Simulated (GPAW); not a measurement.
Crystal: BaNd.

```
Nd Ba
1.0
     3.96332    0.00000    0.00000
    -1.98166    3.43233    0.00000
     0.00000    0.00000    6.58392
Nd Ba
1 1
Direct
  0.66667 0.33333 0.00000
  0.00000 0.00000 0.50000
```

The cell comes from a database or a generator and needn't be the stable form of this composition.

```yaml
Program: GPAW 26.7.0
Task: single point
Functional: PBE
Potentials_or_basis: GPAW PAW data sets (gpaw-data 1.2.1)
Cutoff: 800 eV
Basis: pw
k_mesh: 8 × 8 × 4
Occupations: fermi-dirac, width 0.05 eV
Spin: collinear spin, ferromagnetic start
Starting_moments: "[3.0, 0.0] μB"
```

On this cell: pressure 0.7 GPa; largest force under 0.003 eV/Å; net moment 4.17 μB per cell; site moments Nd +3.45; Ba +0.01 μB; band gap on the k mesh none (metal or under the smearing width).

The same run follows on a disturbed copy (atoms moved at random, drawn with an rms of 0.05 Å):

```xyz
2
Lattice="3.9633 0.0000 0.0000 -1.9817 3.4323 0.0000 0.0000 0.0000 6.5839" Properties=species:S:1:pos:R:3 pbc="T T T"
Nd    1.9383    1.1481    0.0295
Ba   -0.0066   -0.0051    3.3201
```

What changes?

The energy (extrapolated to zero smearing) moves by +0.2 meV/atom; pressure 0.7 GPa; largest force 0.015 eV/Å; net moment 4.17 μB per cell; site moments Nd +3.45; Ba +0.01 μB; band gap on the k mesh none (metal or under the smearing width).

Forces on the atoms (eV/Å):
```
Nd   0.015 -0.004 -0.003
Ba  -0.015  0.004  0.002
```

Stress tensor (GPa, compression positive):
```
0.51 0.07 0.00
0.07 0.54 0.00
0.00 0.00 1.12
```

Caveats: one-centre terms of the f shell are cut off; the magnetic or orbital state may not be the lowest; spin-orbit coupling is left out, which moves the levels of the heavy elements; without U or exact exchange the f levels are misplaced, which can close gaps and shift moments and volumes.

Time and hardware: of two timed runs behind this (PBE single point; inputs of 2 atoms), the shorter took 6 min of wall time and the longer 27 min, on one thread of Arm Neoverse V1 or Arm Neoverse V2. The hosts were shared with other jobs.
